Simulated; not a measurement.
# C₂F₄O: single points with varied inputs

How do the results and run time of C₂F₄O respond when the settings are drawn wide?

Method: the settings change from run to run; program: unnamed code, Gaussian basis.

## 1. The molecule

An earlier PBE0-D4 in a triple-zeta def2 set relaxation fixed the geometry.

7 atoms, charge 0, spin multiplicity 1.

Atoms are counted from 1 here; the program's logs count them from 0.

Bond lengths: F1–C2 1.318 Å, C2–F3 1.318 Å, C2–O4 1.391 Å, C2–C5 1.447 Å, O4–C5 1.391 Å, C5–F6 1.318 Å, C5–F7 1.318 Å. Angles: F1–C2–F3 110.0°, F1–C2–O4 116.2°, F1–C2–C5 122.9°, F3–C2–O4 116.2°, F3–C2–C5 122.9°, O4–C2–C5 58.7°, C2–O4–C5 62.7°, C2–C5–O4 58.7°, C2–C5–F6 122.9°, C2–C5–F7 122.9°, O4–C5–F6 116.2°, O4–C5–F7 116.2°, F6–C5–F7 110.0°.

Coordinates:

```tsv
atom	x (Å)	y (Å)	z (Å)
F1	-0.3081	-1.1705	1.3580
C2	-0.1199	-0.7072	0.1387
F3	-0.6117	-1.5524	-0.7447
O4	1.1446	-0.1978	-0.1364
C5	0.0802	0.6973	-0.1453
F6	0.0899	1.6223	0.7933
F7	-0.2138	1.2404	-1.3094
```

## 2. wB97M-V/cc-pVDZ

Set apart from the defaults: multiplicity 3, the search for lower states set to off.

File in.yaml:

```yaml
crystal:
  periodic: [false, false, false]
  atoms:
    - {symbol: F, position_ang: [-0.308058, -1.170472, 1.357953]}
    - {symbol: C, position_ang: [-0.119923, -0.707212, 0.138730]}
    - {symbol: F, position_ang: [-0.611672, -1.552368, -0.744673]}
    - {symbol: O, position_ang: [1.144563, -0.197788, -0.136382]}
    - {symbol: C, position_ang: [0.080193, 0.697284, -0.145254]}
    - {symbol: F, position_ang: [0.089851, 1.622257, 0.793280]}
    - {symbol: F, position_ang: [-0.213754, 1.240398, -1.309353]}
basis:
  gaussian: {orbitals: cc-pVDZ}
magnetization: {spin_polarized: true, initial_magnetization: 2}
hamiltonian: {xc: {name: wB97M-V}}
scf: {lower_state_search: off}
```

The run is started by

```sh
$ dft run in.yaml --threads 4 --pin off --events-out ev --progress --plain --max-ram 10444MiB
```

Output:

```text
Functional definition: wB97M-V
  name "wB97M-V"
  cite "Mardirossian & Head-Gordon, J. Chem. Phys. 144, 214110 (2016) doi:10.1063/1.4952647"
  cite "Becke, J. Chem. Phys. 107, 8554 (1997) doi:10.1063/1.475007"
  cite "Vydrov & Van Voorhis, J. Chem. Phys. 133, 244103 (2010) doi:10.1063/1.3521275"
  # Of w^i u^j: cxij and so on, Table III.
  parameter omega = 0.3/bohr
  parameter cx = 0.15
  parameter cx01 = 1.007
  parameter cx10 = 0.259
  parameter css00 = 0.443
  parameter css04 = -1.437
  parameter css10 = -4.535
  parameter css20 = -3.390
  parameter css43 = 4.278
  parameter cos00 = 1.000
  parameter cos10 = 1.358
  parameter cos20 = 2.924
  parameter cos21 = -8.812
  parameter cos60 = -1.390
  parameter cos61 = 9.142
  parameter b = 6.0
  parameter c = 0.01
  gx(w, u) = 1 - cx + cx01*u + cx10*w
  gss(w, u) = css00 + css04*u^4 + css10*w + css20*w^2 + css43*w^4*u^3
  gos(w, u) = cos00 + cos10*w + (cos20 + cos21*u)*w^2 + (cos60 + cos61*u)*w^6
  exchange = spin_sum(e_x_unif_sr(omega)*gx(b97_w, b97_u_x)) + cx*exact_x_sr(omega) + exact_x_lr(omega)
  correlation = spin_sum(e_c_pw_mod_same_spin*gss(b97_w, b97_u_same))
      + integral(e_c_pw_mod_opposite_spin*gos(b97_w_opposite, b97_u_opposite)) + vv10(b, c)
these checks for a lower state are left out or cut short: stability, starts, cluster_reference, orbital_swaps, neighbouring_geometries, increment
903 factors; integrals over basis functions are off by at most 7.3e-4 eV
191 factors; integrals over basis functions are off by at most 1.2e-6 eV
mean field evaluation 1: about -14970.3643 eV, gradient 3.4e1 eV
mean field evaluation 2: about -14969.7897 eV, gradient 3.8e1 eV
mean field evaluation 4: about -14974.1768 eV, gradient 7.5e-1 eV
mean field evaluation 8: about -14974.4056 eV, gradient 1.2e-1 eV
mean field evaluation 16: about -14974.4057 eV, gradient 4.2e-4 eV
mean field -14974.40573420 eV, -550.2992607150 hartree, gradient 4.5e-6 eV, S^2 2.002954; 0 other end points of the search recorded, 0 dependent functions left out
reference -14974.40575147 eV, -550.2992613498 hartree; 29, 27 occupied and 69, 71 virtual orbitals, 903 factors
Total energy: -14974.40575147 eV, -550.2992613498 hartree
Checks for a lower state left out: stability, starts, cluster_reference, orbital_swaps, neighbouring_geometries, increment
```

Run time: 2.7 s. Hardware: 4 threads of Intel Xeon 6975P-C, shared host.

⟨S²⟩ 2.003.

## 3. LC-wPBE/def2-SVPD

Set apart from the defaults: finite nuclei, a point charge of 0.50 e beside it.

Changes to in.yaml since step 2:

```diff
@@ -11,5 +11,4 @@
 basis:
-  gaussian: {orbitals: cc-pVDZ}
-magnetization: {spin_polarized: true, initial_magnetization: 2}
-hamiltonian: {xc: {name: wB97M-V}}
-scf: {lower_state_search: off}
+  gaussian: {orbitals: def2-SVPD, nuclear_model: gaussian, point_charges: [{charge: 0.50, position_ang: [5.221, -0.973, 0.137]}]}
+hamiltonian: {xc: {name: LC-wPBE}}
+output: {forces: true}
```

Launched as before.

Output:

```text
Functional definition: LC-wPBE
  name "LC-wPBE"
  cite "Vydrov & Scuseria, J. Chem. Phys. 125, 234109 (2006) doi:10.1063/1.2409292"
  cite "Heyd & Scuseria, J. Chem. Phys. 120, 7274 (2004) doi:10.1063/1.1668634"
  cite "Ernzerhof & Perdew, J. Chem. Phys. 109, 3313 (1998) doi:10.1063/1.476928"
  cite "Perdew, Burke & Ernzerhof, Phys. Rev. Lett. 77, 3865 (1996) doi:10.1103/PhysRevLett.77.3865"
  parent pbe
  parameter omega = 0.4/bohr
  exchange = pbe_x_sr(omega) + exact_x_lr(omega)
  correlation = pbe_c
1263 factors; their error is unknown
552 factors; integrals over basis functions are off by at most 3.7e-5 eV
mean field evaluation 1: about -14962.7687 eV, gradient 6.0e1 eV
mean field evaluation 2: about -14961.9588 eV, gradient 6.7e1 eV
mean field evaluation 4: about -14968.6386 eV, gradient 2.5e0 eV
mean field evaluation 8: about -14968.5661 eV, gradient 6.4e-2 eV
mean field evaluation 16: about -14968.5661 eV, gradient 3.8e-5 eV
mean field -14968.56609842 eV, -550.0846580586 hartree, gradient 3.8e-5 eV, S^2 0.000000; 0 other end points of the search recorded, 0 dependent functions left out
the calculation of the forces begins
reference -14968.56609843 eV, -550.0846580589 hartree; 28, 28 occupied and 127, 127 virtual orbitals, 1263 factors
Total energy: -14968.56609843 eV, -550.0846580589 hartree
Atom 0 at    -0.308058    -1.170472     1.357953 Å, force     0.038438     0.049728     0.053655 eV/Å
Atom 1 at    -0.119923    -0.707212     0.138730 Å, force     0.003315    -0.228722    -0.001461 eV/Å
Atom 2 at    -0.611672    -1.552368    -0.744673 Å, force     0.027777     0.047070    -0.045686 eV/Å
Atom 3 at     1.144563    -0.197788    -0.136382 Å, force    -0.144577     0.015881     0.036496 eV/Å
Atom 4 at     0.080193     0.697284    -0.145254 Å, force     0.067777     0.230327    -0.090110 eV/Å
Atom 5 at     0.089851     1.622257     0.793280 Å, force     0.023668    -0.045562     0.065198 eV/Å
Atom 6 at    -0.213754     1.240398    -1.309353 Å, force     0.011225    -0.074983    -0.015568 eV/Å
Dipole moment:    -0.195863     0.034188     0.012107 e Å
```

It took 1.2 s on 4 threads of Intel Xeon 6975P-C, shared host.

Largest force 0.256 eV/Å, dipole 0.96 D.

## 4. HSE06/def2-TZVPD

Set apart from the defaults: atoms shaken by 0.03 Å, D4 dispersion.

File in.yaml:

```yaml
crystal:
  periodic: [false, false, false]
  atoms:
    - {symbol: F, position_ang: [-0.300498, -1.173238, 1.327465]}
    - {symbol: C, position_ang: [-0.111486, -0.683045, 0.103932]}
    - {symbol: F, position_ang: [-0.609760, -1.597137, -0.762594]}
    - {symbol: O, position_ang: [1.154531, -0.180901, -0.132855]}
    - {symbol: C, position_ang: [0.014054, 0.674951, -0.149126]}
    - {symbol: F, position_ang: [0.086947, 1.548879, 0.771227]}
    - {symbol: F, position_ang: [-0.226666, 1.257289, -1.291375]}
basis:
  gaussian: {orbitals: def2-TZVPD}
hamiltonian: {xc: {name: HSE06}, dispersion: d4}
```

Same command.

Output:

```text
Functional definition: HSE06
  name "HSE06"
  cite "Heyd, Scuseria & Ernzerhof, J. Chem. Phys. 118, 8207 (2003) doi:10.1063/1.1564060"
  cite "Krukau, Vydrov, Izmaylov & Scuseria, J. Chem. Phys. 125, 224106 (2006) doi:10.1063/1.2404663"
  cite "Heyd & Scuseria, J. Chem. Phys. 120, 7274 (2004) doi:10.1063/1.1668634"
  cite "Ernzerhof & Perdew, J. Chem. Phys. 109, 3313 (1998) doi:10.1063/1.476928"
  cite "Perdew, Burke & Ernzerhof, Phys. Rev. Lett. 77, 3865 (1996) doi:10.1103/PhysRevLett.77.3865"
  parent pbe
  parameter a = 0.25
  parameter omega = 0.11/bohr
  # The whole range is PBE's own exchange, as in plane waves. The composition of these papers is wPBEh.
  exchange = pbe_x - a*pbe_x_sr(omega) + a*exact_x_sr(omega)
  correlation = pbe_c
1320 factors; their error is unknown
79 factors; integrals over basis functions are off by at most 1.0e-5 eV
mean field evaluation 1: about -14974.8754 eV, gradient 5.0e1 eV
mean field evaluation 2: about -14969.8367 eV, gradient 7.4e1 eV
mean field evaluation 4: about -14978.1381 eV, gradient 3.4e0 eV
mean field evaluation 8: about -14978.1542 eV, gradient 5.3e-2 eV
mean field evaluation 16: about -14978.1872 eV, gradient 9.5e-5 eV
mean field -14978.18718963 eV, -550.4382266391 hartree, gradient 5.5e-5 eV, S^2 0.000000; 0 other end points of the search recorded, 0 dependent functions left out
reference -14978.18724923 eV, -550.4382288292 hartree; 28, 28 occupied and 246, 246 virtual orbitals, 1320 factors
Total energy: -14978.28245268 eV, -550.4417274916 hartree
```

It took 2.3 s on 4 threads of Intel Xeon 6975P-C, shared host; peak memory 0.64 GiB.

## 5. revPBE/cc-pVTZ

Set apart from the defaults: multiplicity 3, atoms shaken by 0.08 Å, the search for lower states set to full.

File in.yaml:

```yaml
crystal:
  periodic: [false, false, false]
  atoms:
    - {symbol: F, position_ang: [-0.178724, -1.134663, 1.196716]}
    - {symbol: C, position_ang: [-0.162134, -0.748984, 0.222498]}
    - {symbol: F, position_ang: [-0.738269, -1.653692, -0.537227]}
    - {symbol: O, position_ang: [1.273365, -0.155554, -0.116529]}
    - {symbol: C, position_ang: [0.096790, 0.827609, -0.158834]}
    - {symbol: F, position_ang: [0.123462, 1.644185, 0.816119]}
    - {symbol: F, position_ang: [-0.415283, 1.149589, -1.410845]}
basis:
  gaussian: {orbitals: cc-pVTZ}
magnetization: {spin_polarized: true, initial_magnetization: 2}
hamiltonian: {xc: {name: revPBE}}
scf: {lower_state_search: full}
output: {forces: true}
```

Same command.

Output:

```text
Functional definition: revPBE
  name "revPBE"
  cite "Zhang & Yang, Phys. Rev. Lett. 80, 890 (1998) doi:10.1103/PhysRevLett.80.890"
  cite "Perdew, Burke & Ernzerhof, Phys. Rev. Lett. 77, 3865 (1996) doi:10.1103/PhysRevLett.77.3865"
  parameter kappa = 1.245
  parameter beta = 0.06672455060314922
  exchange = pbe_x(kappa = kappa, mu = beta*pi^2/3)
  correlation = pbe_c(beta = beta)
1079 factors; their error is unknown
mean field evaluation 1: about -14971.4123 eV, gradient 4.2e1 eV
mean field evaluation 2: about -14918.3229 eV, gradient 1.1e2 eV
mean field evaluation 4: about -14976.4685 eV, gradient 1.5e1 eV
mean field evaluation 8: about -14977.2814 eV, gradient 5.2e-1 eV
mean field evaluation 16: about -14977.2277 eV, gradient 1.3e-2 eV
mean field evaluation 32: about -14977.2277 eV, gradient 2.1e-5 eV
mean field evaluation 64: about -14970.7304 eV, gradient 3.7e1 eV
mean field evaluation 96: about -14976.3383 eV, gradient 4.6e0 eV
mean field evaluation 128: about -14977.2277 eV, gradient 1.4e-3 eV
mean field evaluation 160: about -14977.2277 eV, gradient 1.7e-2 eV
mean field evaluation 192: about -14977.2277 eV, gradient 6.9e-2 eV
mean field evaluation 224: about -14977.2276 eV, gradient 2.6e-1 eV
mean field -14977.22774617 eV, -550.4029677423 hartree, gradient 2.1e-5 eV, S^2 2.004913; 12 other end points of the search recorded, 0 dependent functions left out
the calculation of the forces begins
reference -14977.22777107 eV, -550.4029686572 hartree; 29, 27 occupied and 181, 183 virtual orbitals, 1079 factors
Total energy: -14977.22777107 eV, -550.4029686572 hartree
Atom 0 at    -0.178724    -1.134663     1.196716 Å, force     0.084917    -8.783018    27.941735 eV/Å
Atom 1 at    -0.162134    -0.748984     0.222498 Å, force     1.956981     6.985110   -23.170516 eV/Å
Atom 2 at    -0.738269    -1.653692    -0.537227 Å, force    -1.109895    -2.361313    -4.250651 eV/Å
Atom 3 at     1.273365    -0.155554    -0.116529 Å, force    -2.302549    -2.403310     0.555054 eV/Å
Atom 4 at     0.096790     0.827609    -0.158834 Å, force     4.592626     4.525658    -5.037468 eV/Å
Atom 5 at     0.123462     1.644185     0.816119 Å, force    -1.461770     2.399974     2.761584 eV/Å
Atom 6 at    -0.415283     1.149589    -1.410845 Å, force    -1.760310    -0.363101     1.200261 eV/Å
Dipole moment:    -0.260565    -0.229675     0.427051 e Å
```

Run time: 11 s. Hardware: 4 threads of Intel Xeon 6975P-C, shared host; peak memory 0.58 GiB.

Largest force 29.290 eV/Å, dipole 2.64 D, ⟨S²⟩ 2.005.

## 6. B2GP-PLYP/6-31G

Set apart from the defaults: high accuracy, the search for lower states set to off.

File in.yaml:

```yaml
crystal:
  periodic: [false, false, false]
  atoms:
    - {symbol: F, position_ang: [-0.308058, -1.170472, 1.357953]}
    - {symbol: C, position_ang: [-0.119923, -0.707212, 0.138730]}
    - {symbol: F, position_ang: [-0.611672, -1.552368, -0.744673]}
    - {symbol: O, position_ang: [1.144563, -0.197788, -0.136382]}
    - {symbol: C, position_ang: [0.080193, 0.697284, -0.145254]}
    - {symbol: F, position_ang: [0.089851, 1.622257, 0.793280]}
    - {symbol: F, position_ang: [-0.213754, 1.240398, -1.309353]}
basis:
  gaussian: {orbitals: 6-31G}
hamiltonian: {xc: {name: B2GP-PLYP}}
accuracy: high
scf: {lower_state_search: off}
```

Same command.

Output:

```text
Functional definition: B2GP-PLYP
  name "B2GP-PLYP"
  cite "Karton, Tarnopolsky, Lamère, Schatz & Martin, J. Phys. Chem. A 112, 12868 (2008) doi:10.1021/jp801805p"
  cite "Becke, Phys. Rev. A 38, 3098 (1988) doi:10.1103/PhysRevA.38.3098"
  cite "Lee, Yang & Parr, Phys. Rev. B 37, 785 (1988) doi:10.1103/PhysRevB.37.785"
  parameter a = 0.65
  parameter c = 0.36
  exchange = (1 - a)*b88_x + a*exact_x
  correlation = (1 - c)*lyp_c + c*(mp2_os + mp2_ss)
these checks for a lower state are left out or cut short: stability, starts, cluster_reference, orbital_swaps, neighbouring_geometries, increment
1497 factors; integrals over basis functions are off by at most 4.3e-9 eV
mean field evaluation 1: about -14947.4510 eV, gradient 5.1e1 eV
mean field evaluation 2: about -14947.8103 eV, gradient 5.1e1 eV
mean field evaluation 4: about -14953.1959 eV, gradient 3.1e0 eV
mean field evaluation 8: about -14953.2405 eV, gradient 4.0e-1 eV
mean field evaluation 16: about -14953.2410 eV, gradient 3.2e-5 eV
mean field -14953.24103755 eV, -549.5214724591 hartree, gradient 3.8e-8 eV, S^2 0.000000; 0 other end points of the search recorded, 0 dependent functions left out
7 core orbitals not correlated: weight in the atoms' cores, before any rotation towards them, 1.000 or more for the frozen orbitals, at most 0.000 for the correlated occupied ones
reference -14953.24104848 eV, -549.5214728606 hartree; 21, 21 occupied and 35, 35 virtual orbitals, 1497 factors
second order -24.84022020 eV of doubles, -0.00000000 eV of singles
Total energy: -14962.18352775 eV, -549.8501029125 hartree
Checks for a lower state left out: stability, starts, cluster_reference, orbital_swaps, neighbouring_geometries, increment
```

Run time: 0.8 s. Hardware: 4 threads of Intel Xeon 6975P-C, shared host.

[end of part 1 of 2]
